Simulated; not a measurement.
# BAs: under pressure

This session takes BAs and sets out to follow cell and modes under pressure.

Computed with an electronic-structure code (DFT PBE, scalar-relativistic, plane waves, PAW, unless a step's input says otherwise).

4 further runs of the same task are left out: 4 set aside as unsound or not needed.

### 1 The starting structure

Symmetry: F-43m, No. 216, cubic system. Conventional cell: a = 4.809 Å, b = 4.809 Å, c = 4.809 Å, α = 90.00°, β = 90.00°, γ = 90.00°. Around B (site symmetry -43m) lie 4 As at 2.08 Å. As (site symmetry -43m) is surrounded by 4 B at 2.08 Å.

Coordinates:

```cif
data_structure
_symmetry_space_group_name_H-M 'P 1'
_symmetry_Int_Tables_number 1
_cell_length_a 3.4007
_cell_length_b 3.4007
_cell_length_c 3.4007
_cell_angle_alpha 60.000
_cell_angle_beta 60.000
_cell_angle_gamma 60.000
_cell_volume 27.81
loop_
_atom_site_label
_atom_site_type_symbol
_atom_site_fract_x
_atom_site_fract_y
_atom_site_fract_z
_atom_site_occupancy
B1 B 0.00000 0.00000 0.00000 1
As1 As 0.75000 0.75000 0.75000 1
```

This cell was relaxed beforehand with the same method: volume 13.90 Å³/atom, gap on the mesh 1.20 eV.

### 2 The cell under 1 GPa

What is minimised here is the enthalpy; the energy can go up as the cell is squeezed.

input.yaml reads:

```yaml
crystal:
  lattice:
    - [0.0, 2.4046443035, 2.4046443035]
    - [2.4046443035, 0.0, 2.4046443035]
    - [2.4046443035, 2.4046443035, 0.0]
  atoms:
    - { symbol: B, position: [0.0, 0.0, 0.0] }
    - { symbol: As, position: [0.75, 0.75, 0.75] }
basis:
  ecutwfc: 420
kpoints:
  mp_grid: { grid: [10, 10, 10] }
hamiltonian:
  xc: pbe
scf:
  occupations: { method: fixed }
output:
  forces: true
  stress: true
  eigenvalues: true
relax:
  adjacent_minimum: "off"
  f_tol: 0.001
  max_steps: 60
  cell: { stress_tol: 0.02, p_target: 1.0 }
```

Command:

```
$ dft run input.yaml --threads 1 --pin off --max-ram 3072MiB --backend cpu --events-out ev --progress --plain --runs-dir out
```

The log of the run (excerpt; [...] marks lines left out):

```text
Warning: RAYON_NUM_THREADS=1 ignored (pool sized by the plan → 1); use --threads N
[...]
Pseudopotentials: kind: paw
Pseudopotential: B, paw, valence charge 3, recommended cutoff 420 eV (normal), B.paw
Pseudopotential: As, paw, valence charge 15, recommended cutoff 420 eV (normal), As.paw
Functional definition: PBE
[...]
Crystal: 2 atoms, lattice volume = 27.809 Å³
Basis set: ecut = 420 eV, 537 PW (Γ), exchange–correlation on 48×48×48 points (8 copies of the dense FFT grid, shifted against one another)
Bands: 13, of which v1, the nominal top of the filled ones, is band 9 counted from 1 (8 counted from 0)
Symmetry: 24 space group operations
Space group: F-43m (ITA 216), of the structure as read, at distance tolerance 3.0e-5 Å
k-points: 47 of 1000 (time reversal used)
[...]
SCF iter   1: F=—  HF=-5012.104962 eV  |F-HF|=—  |Δ(HF+E_count)|=         —  Δρ=7.30e-4  dr2=7.21e-5  ethr=1.77e-3  ⟨swp⟩=4.4  Hψ=3059  notcnv=0  defer=61
[...]
relax step   1: F+E_penalty+E_count = -5012.10499191 eV  Δ(F+E_penalty+E_count) = +0.000e0 eV  max|allowed force component| = 2.223e-16 eV/Å  Δτ_max = 0.0000 Å  P = +0.000 GPa  Ω = 27.809 Å³  (6 SCF iters, dr2 threshold 1.00e-7 eV, accepted)
[...]
relax step   3: F+E_penalty+E_count = -5012.10447415 eV  Δ(F+E_penalty+E_count) = +2.543e-4 eV  max|allowed force component| = 1.243e-16 eV/Å  Δτ_max = 0.0000 Å  P = +1.003 GPa  Ω = 27.602 Å³  energy of the carried Pulay correction = +1.263e-4 eV  (4 SCF iters, dr2 threshold 1.62e-7 eV, accepted)
[...]
relax step   4: F+E_penalty+E_count = -5012.10435242 eV  Δ(F+E_penalty+E_count) = +1.217e-4 eV  max|allowed force component| = 1.427e-16 eV/Å  Δτ_max = 0.0000 Å  P = +0.998 GPa  Ω = 27.602 Å³  stress off target by 2.48e-3 GPa  SCF on the basis re-selected at this cell (its energy is not [...]
SCF converged after 5 iterations
Free energy (F): -5012.104352 eV
[...]
E sigma→0 (E₀):  -5012.104352 eV
Fermi energy:    10.923509 eV
[...]
--- Forces (eV/Å), atoms counted from 1 ---
  atom   1  B     -0.00000000     0.00000000     0.00000000
  atom   2  As     0.00000000     0.00000000     0.00000000
[...]
--- Stress (GPa, compression-positive) ---
        0.997519       0.000000       0.000000
        0.000000       0.997519       0.000000
        0.000000       0.000000       0.997519
  P = ⅓ Tr σ = 0.9975 GPa (9.975 kbar)
--- Band table (eV; the first three rows and the last of 47) ---
  k-point 0: bands = ["-24.8705", "-24.8705", "-24.8705", "-24.8493", "-24.8493", "-4.3643", "10.9235", "10.9235", "10.9235", "14.1887", "14.1887", "14.1887", "15.4359"]
[...]
--- Relaxed structure (3 steps of the walk, 3 accepted, 1 SCFs on fresh bases) ---
  F+E_penalty+E_count = -5012.10435242 eV   max|allowed force component| = 1.427e-16 eV/Å   (the final SCF, on the basis selected at the relaxed cell)
  cell:  # Å, volume = 27.6017 Å³
    - [0.0, 2.398660384760691, 2.398660384760691]
    - [2.398660384760691, 6.1144464394747085e-33, 2.398660384760691]
    - [2.398660384760691, 2.398660384760691, 5.273710054046936e-33]
  atoms:
    - { symbol: B, position: [7.575377100117794e-34, -7.5086336895440696e-34, -7.909094152986421e-34] }
    - { symbol: As, position: [0.75, 0.75, 0.75] }
```

Run time: 7.6 s. Hardware: 1 thread of Intel Xeon Platinum 8488C (Sapphire Rapids), shared host; peak memory 0.37 GiB.

Relaxation path:

```
step  energy from step 1 (eV/cell)  largest force component (eV/Å)  pressure (GPa)  volume (Å³)
   1                        0.0000                          0.0000            0.00        27.81
   2                        0.0003                          0.0000            0.75        27.65
   3                        0.0005                          0.0000            1.00        27.60
   4                        0.0006                          0.0000            1.00        27.60
```

Step 1 is the start. Step 4 repeats the geometry before it on a plane-wave basis chosen anew for that cell, so its energy need not be comparable with the rows above.

Lengths and angles in the start's conventional setting:

«Before» is this run's own start.

|  | before | after | change |
| --- | --- | --- | --- |
| a (Å) | 4.809 | 4.797 | -0.2 % |
| b (Å) | 4.809 | 4.797 | -0.2 % |
| c (Å) | 4.809 | 4.797 | -0.2 % |
| volume (Å³/atom) | 13.90 | 13.80 | -0.7 % |
| shortest distance (Å) | 2.082 | 2.077 | -0.2 % |
| space group (0.01 Å) | F-43m | F-43m | same |

The run keeps the 24 symmetry operations of the start, so it could not have lowered the symmetry.

### 3 Changing settings: ecutwfc 40.4 Ry

input.yaml, as its differences from that of step 2:

```diff
@@ -9,3 +9,3 @@
 basis:
-  ecutwfc: 420
+  ecutwfc: "40.4 Ry"
 kpoints:
@@ -18,4 +18,4 @@
   forces: true
+  eigenvalues: true
   stress: true
-  eigenvalues: true
 relax:
```

Command:

```
$ dft run input.yaml --threads 1 --pin off --max-ram 3072MiB --backend cpu --events-out ev --progress --plain --runs-dir out
```

The log of the run:

```text
Warning: RAYON_NUM_THREADS=1 ignored (pool sized by the plan → 1); use --threads N
Engine: dft, x86_64-unknown-linux-gnu
Pseudopotentials: kind: paw
Pseudopotential: B, paw, valence charge 3, recommended cutoff 420 eV (normal), B.paw
Pseudopotential: As, paw, valence charge 15, recommended cutoff 420 eV (normal), As.paw
Functional definition: PBE
  parameter kappa = 0.804
  parameter beta = 0.06672455060314922
  exchange = pbe_x(kappa = kappa, mu = beta*pi^2/3)
  correlation = pbe_c(beta = beta)
Crystal: 2 atoms, lattice volume = 27.809 Å³
Basis set: ecut = 549.6700021689576 eV, 869 PW (Γ), exchange–correlation on 54×54×54 points (8 copies of the dense FFT grid, shifted against one another)
Bands: 13, of which v1, the nominal top of the filled ones, is band 9 counted from 1 (8 counted from 0)
Symmetry: 24 space group operations
Space group: F-43m (ITA 216), of the structure as read, at distance tolerance 3.0e-5 Å
k-points: 47 of 1000 (time reversal used)
Non-local potential: B, projectors of the file, l = 0: 2, l = 1: 2, l = 2: 1
Non-local potential: As, projectors of the file, l = 0: 2, l = 1: 2, l = 2: 3, l = 3: 1
PAW form: soft (Blöchl's): semilocal exchange-correlation on the pseudo side does not see the compensation charge
PAW one-centre angular grid: B, 110 points (default); XC on 64 Gauss nodes
PAW one-centre angular grid: As, 590 points (default); XC on 64 Gauss nodes
Initial density: superposition of atomic densities (neutral atoms: chi_scale 0, normalization atom), corrected by the library's trained network
Initial wavefunctions: pseudopotential atomic-orbital guess
Functional: x = pbe(κ = 0.804, μ = 0.2195149727645171), c = pbe(β = 0.06672455060314922)
SCF iter   1: F=—  HF=-5012.107021 eV  |F-HF|=—  |Δ(HF+E_count)|=         —  Δρ=7.70e-4  dr2=6.80e-5  ethr=1.77e-3  ⟨swp⟩=4.4  Hψ=3072  notcnv=0  defer=78
preconditioner: auto → none  [insulator: Δε(μ)=1.205 eV  Ē_g=12.253 eV  n_scr=8 (ndim 8)  ℏωp=19.9 eV  f_vac=0.001  ε∞_Penn≈3.6]
SCF iter   2: F=—  HF=-5012.107016 eV  |F-HF|=—  |Δ(HF+E_count)|=   5.45e-6  Δρ=4.09e-4  dr2=2.13e-5  ethr=3.78e-7  ⟨swp⟩=2.5  Hψ=1389  notcnv=0  defer=88
SCF iter   3: F=—  HF=-5012.107045 eV  |F-HF|=—  |Δ(HF+E_count)|=   2.96e-5  Δρ=2.14e-4  dr2=3.07e-6  ethr=1.18e-7  ⟨swp⟩=2.0  Hψ=1032  notcnv=0  defer=88
SCF iter   4: F=—  HF=-5012.107061 eV  |F-HF|=—  |Δ(HF+E_count)|=   1.56e-5  Δρ=9.06e-5  dr2=1.01e-6  ethr=1.70e-8  ⟨swp⟩=2.0  Hψ=795  notcnv=0  defer=88
SCF iter   5: F=—  HF=-5012.107064 eV  |F-HF|=—  |Δ(HF+E_count)|=   2.74e-6  Δρ=2.34e-5  dr2=1.53e-7  ethr=5.63e-9  ⟨swp⟩=2.0  Hψ=802  notcnv=0  defer=87
SCF iter   6: F=-5012.107064 eV  HF=-5012.107064 eV  |F-HF|=1.46e-8  |Δ(HF+E_count)|=   6.09e-8  Δρ=6.58e-6  dr2=1.63e-8  ethr=5.56e-10  ⟨swp⟩=7.1  Hψ=2865  notcnv=0
SCF 1 converged in 6 iterations: F = -5012.107064 eV  dr2 = 1.63e-8
relax step   1: F+E_penalty+E_count = -5012.10706357 eV  Δ(F+E_penalty+E_count) = +0.000e0 eV  max|allowed force component| = 2.224e-16 eV/Å  Δτ_max = 0.0000 Å  P = -0.004 GPa  Ω = 27.809 Å³  (6 SCF iters, dr2 threshold 1.00e-7 eV, accepted)
Crystal: 2 atoms, lattice volume = 27.654 Å³
Initial density: handed on by an earlier stage of this run
Initial wavefunctions: those handed on with the density
iter 1 solved again at ethr=1.53e-6 eV; its pass at ethr=3.10e-3 eV (dr2=2.75e-4 eV) is discarded
SCF iter   1: F=—  HF=-5012.106796 eV  |F-HF|=—  |Δ(HF+E_count)|=         —  Δρ=8.19e-4  dr2=2.73e-4  ethr=1.53e-6  ⟨swp⟩=1.1  Hψ=3099  notcnv=0  defer=11
preconditioner: auto → none  [insulator: Δε(μ)=1.203 eV  Ē_g=12.296 eV  n_scr=8 (ndim 8)  ℏωp=20.0 eV  f_vac=0.001  ε∞_Penn≈3.6]
SCF iter   2: F=—  HF=-5012.106716 eV  |F-HF|=—  |Δ(HF+E_count)|=   8.03e-5  Δρ=1.94e-4  dr2=1.31e-5  ethr=1.52e-6  ⟨swp⟩=2.0  Hψ=860  notcnv=0  defer=87
SCF iter   3: F=—  HF=-5012.106713 eV  |F-HF|=—  |Δ(HF+E_count)|=   2.76e-6  Δρ=7.46e-5  dr2=1.74e-6  ethr=7.27e-8  ⟨swp⟩=2.4  Hψ=910  notcnv=0
SCF iter   4: F=—  HF=-5012.106714 eV  |F-HF|=—  |Δ(HF+E_count)|=   2.65e-7  Δρ=2.83e-5  dr2=2.78e-7  ethr=9.67e-9  ⟨swp⟩=2.0  Hψ=1034  notcnv=0
SCF iter   5: F=-5012.106714 eV  HF=-5012.106714 eV  |F-HF|=8.02e-9  |Δ(HF+E_count)|=   2.99e-8  Δρ=6.67e-6  dr2=1.22e-8  ethr=1.11e-9  ⟨swp⟩=6.0  Hψ=2814  notcnv=0
SCF 2 converged in 5 iterations: F = -5012.106714 eV  dr2 = 1.22e-8
relax step   2: F+E_penalty+E_count = -5012.10671375 eV  Δ(F+E_penalty+E_count) = +3.498e-4 eV  max|allowed force component| = 6.650e-17 eV/Å  Δτ_max = 0.0000 Å  P = +0.740 GPa  Ω = 27.654 Å³  energy of the carried Pulay correction = +4.795e-6 eV  (5 SCF iters, dr2 threshold 2.00e-7 eV, accepted)
Crystal: 2 atoms, lattice volume = 27.600 Å³
iter 1 solved again at ethr=1.93e-7 eV; its pass at ethr=3.10e-3 eV (dr2=3.47e-5 eV) is discarded
SCF iter   1: F=—  HF=-5012.106434 eV  |F-HF|=—  |Δ(HF+E_count)|=         —  Δρ=2.91e-4  dr2=3.44e-5  ethr=1.93e-7  ⟨swp⟩=1.0  Hψ=3094  notcnv=0
preconditioner: auto → none  [insulator: Δε(μ)=1.198 eV  Ē_g=12.312 eV  n_scr=8 (ndim 8)  ℏωp=20.0 eV  f_vac=0.001  ε∞_Penn≈3.6]
SCF iter   2: F=—  HF=-5012.106423 eV  |F-HF|=—  |Δ(HF+E_count)|=   1.09e-5  Δρ=7.03e-5  dr2=1.69e-6  ethr=1.91e-7  ⟨swp⟩=2.0  Hψ=753  notcnv=0
SCF iter   3: F=—  HF=-5012.106423 eV  |F-HF|=—  |Δ(HF+E_count)|=   2.73e-7  Δρ=2.76e-5  dr2=2.35e-7  ethr=9.39e-10  ⟨swp⟩=6.2  Hψ=3100  notcnv=0
SCF iter   4: F=-5012.106423 eV  HF=-5012.106423 eV  |F-HF|=4.77e-9  |Δ(HF+E_count)|=   4.94e-8  Δρ=1.12e-5  dr2=4.43e-8  ethr=9.39e-10  ⟨swp⟩=5.0  Hψ=2585  notcnv=0
SCF 3 converged in 4 iterations: F = -5012.106423 eV  dr2 = 4.43e-8
relax step   3: F+E_penalty+E_count = -5012.10642259 eV  Δ(F+E_penalty+E_count) = +2.912e-4 eV  max|allowed force component| = 3.643e-17 eV/Å  Δτ_max = 0.0000 Å  P = +1.003 GPa  Ω = 27.600 Å³  energy of the carried Pulay correction = +6.465e-6 eV  (4 SCF iters, dr2 threshold 1.69e-7 eV, accepted)
Initial wavefunctions: pseudopotential atomic-orbital guess (no wavefunctions were taken with the density)
iter 1 solved again at ethr=3.83e-8 eV; its pass at ethr=3.10e-3 eV (dr2=6.90e-6 eV) is discarded
SCF iter   1: F=—  HF=-5012.106417 eV  |F-HF|=—  |Δ(HF+E_count)|=         —  Δρ=1.13e-5  dr2=4.38e-8  ethr=3.83e-8  ⟨swp⟩=2.3  Hψ=4570  notcnv=0  defer=88
preconditioner: auto → none  [insulator: Δε(μ)=1.197 eV  Ē_g=12.312 eV  n_scr=8 (ndim 8)  ℏωp=20.0 eV  f_vac=0.001  ε∞_Penn≈3.6]
SCF iter   2: F=—  HF=-5012.106416 eV  |F-HF|=—  |Δ(HF+E_count)|=   8.85e-7  Δρ=5.46e-6  dr2=7.92e-9  ethr=2.43e-10  ⟨swp⟩=2.0  Hψ=1014  notcnv=0  defer=21
SCF iter   3: F=—  HF=-5012.106416 eV  |F-HF|=—  |Δ(HF+E_count)|=   5.34e-9  Δρ=1.55e-6  dr2=6.09e-10  ethr=4.40e-11  ⟨swp⟩=2.1  Hψ=784  notcnv=0  defer=21
SCF iter   4: F=—  HF=-5012.106416 eV  |F-HF|=—  |Δ(HF+E_count)|=  4.83e-10  Δρ=5.15e-7  dr2=7.33e-11  ethr=3.38e-12  ⟨swp⟩=2.0  Hψ=1034  notcnv=0  defer=21
SCF iter   5: F=—  HF=-5012.106416 eV  |F-HF|=—  |Δ(HF+E_count)|=  1.64e-11  Δρ=1.56e-7  dr2=3.39e-12  ethr=1.00e-12  ⟨swp⟩=2.1  Hψ=750  notcnv=0  defer=21
SCF iter   6: F=-5012.106416 eV  HF=-5012.106416 eV  |F-HF|=1.82e-12  |Δ(HF+E_count)|=  6.37e-12  Δρ=1.58e-8  dr2=3.06e-14  ethr=1.00e-12  ⟨swp⟩=7.0  Hψ=2745  notcnv=0
SCF 4 converged in 6 iterations: F = -5012.106416 eV  dr2 = 3.06e-14
relax step   4: F+E_penalty+E_count = -5012.10641606 eV  Δ(F+E_penalty+E_count) = +6.528e-6 eV  max|allowed force component| = 4.948e-17 eV/Å  Δτ_max = 0.0000 Å  P = +1.003 GPa  Ω = 27.600 Å³  stress off target by 3.22e-3 GPa  SCF on the basis re-selected at this cell (its energy is not comparable with the rows above)  (6 SCF iters)
basis re-selected at this cell: Δ(F+E_penalty+E_count) = +6.528e-6 eV, ΔP = +0.000 GPa vs the last step (what re-selecting the basis moved, of the pressure what is left beyond the Pulay correction that the steps carried, after the strain that the cell walked since its last selection, with what the two solves' SCF thresholds leave and, on support functions, any second-order correction that the steps lacked; it is no measure of the basis error at this ecutwfc). This SCF's stress stands 3.22e-3 GPa from its target on what of the cell is left free (relax.cell.stress_tol is 2.00e-2 GPa) and its largest allowed force component is 4.95e-17 eV/Å (relax.f_tol is 1.00e-3 eV/Å): within both
SCF converged after 6 iterations
Free energy (F): -5012.106416 eV
Harris-Foulkes:  -5012.106416 eV  (|F-HF|=1.82e-12)
Internal energy: -5012.106416 eV  (E = F + TS)
E sigma→0 (E₀):  -5012.106416 eV
Fermi energy:    10.924419 eV
--- Per-component energies (eV) ---
  E_band       = -213.358240
  E_kinetic    = 151.492320
  E_local      = -1705.052854  (includes V_loc(G=0)·N_el)
  E_nonlocal   = -657.719742
  E_hartree    = 944.264751
  E_xc         = -111.220465
  E_vxc        = -117.384032  (∫ρ·V_xc dr)
  E_paw        = -1915.365026  (= ΣΔE_a)
  E_vpaw       = 226.776573  (= ΣTr[D̂ρ^β])
  E_aug_tail   = -0.000004  (compensation charges beyond the density's cutoff)
  E_ewald      = -1718.505396
  E_smearing   = -0.000000  (= −TS)
  E_closure    = 0.000000  (closes the sum)
  Σ components = -5012.106416   (vs F -5012.106416, Δ=0.00e0)
--- Forces (eV/Å), atoms counted from 1 ---
  atom   1  B     -0.00000000    -0.00000000     0.00000000
  atom   2  As     0.00000000     0.00000000     0.00000000
  max |Σ_I F_I| component: 8.61e-17 eV/Å
--- Stress (GPa, compression-positive) ---
        1.003221      -0.000000      -0.000000
       -0.000000       1.003221      -0.000000
       -0.000000       0.000000       1.003221
  P = ⅓ Tr σ = 1.0032 GPa (10.032 kbar)
--- Band table (eV; the first three rows and the last of 47) ---
  k-point 0: bands = ["-24.8731", "-24.8731", "-24.8731", "-24.8519", "-24.8519", "-4.3639", "10.9244", "10.9244", "10.9244", "14.1895", "14.1895", "14.1895", "15.4380"]
  k-point 1: bands = ["-24.8728", "-24.8724", "-24.8724", "-24.8518", "-24.8518", "-4.2015", "9.5370", "10.6277", "10.6277", "14.3064", "14.5816", "14.5816", "16.3452"]
  k-point 2: bands = ["-24.8720", "-24.8706", "-24.8706", "-24.8516", "-24.8516", "-3.7229", "7.1947", "10.0610", "10.0610", "14.0697", "15.2933", "15.2933", "18.0036"]
  k-point 46: bands = ["-24.8716", "-24.8645", "-24.8583", "-24.8548", "-24.8485", "-0.1104", "2.8744", "5.6467", "5.8987", "15.4520", "15.7541", "18.6807", "18.8086"]
--- Relaxed structure (3 steps of the walk, 3 accepted, 1 SCFs on fresh bases) ---
  F+E_penalty+E_count = -5012.10641606 eV   max|allowed force component| = 4.948e-17 eV/Å   (the final SCF, on the basis selected at the relaxed cell)
  cell:  # Å, volume = 27.5998 Å³
    - [-3.0763308648607125e-33, 2.3986038049924336, 2.3986038049924336]
    - [2.3986038049924336, 1.426704169210765e-33, 2.3986038049924336]
    - [2.3986038049924336, 2.3986038049924336, 2.4266709306665245e-33]
  atoms:
    - { symbol: B, position: [4.430093876831001e-34, -3.245398339147381e-34, -7.033086889206278e-34] }
    - { symbol: As, position: [0.75, 0.75, 0.75] }
```

It took 9.9 s on 1 thread of Intel Xeon Platinum 8488C (Sapphire Rapids), shared host; peak memory 0.39 GiB.

| run | ending | energy change | pressure (GPa) | gap (eV) | force (eV/Å) | cycles | time |
| --- | --- | --- | --- | --- | --- | --- | --- |
| step 2 | converged | 0 | 1.0 | 1.20 | 0.00 | 20 | 7.6 s |
| variant | converged | -1.0 meV/atom | 1.0 | 1.20 | 0.00 | 21 | 9.9 s |

Changing the cutoff moves the energy by -1.0 meV/atom. More plane waves (549.67 against 420 eV) lower the energy, so the reference carries about that much basis error.

[end of part 1 of 2]
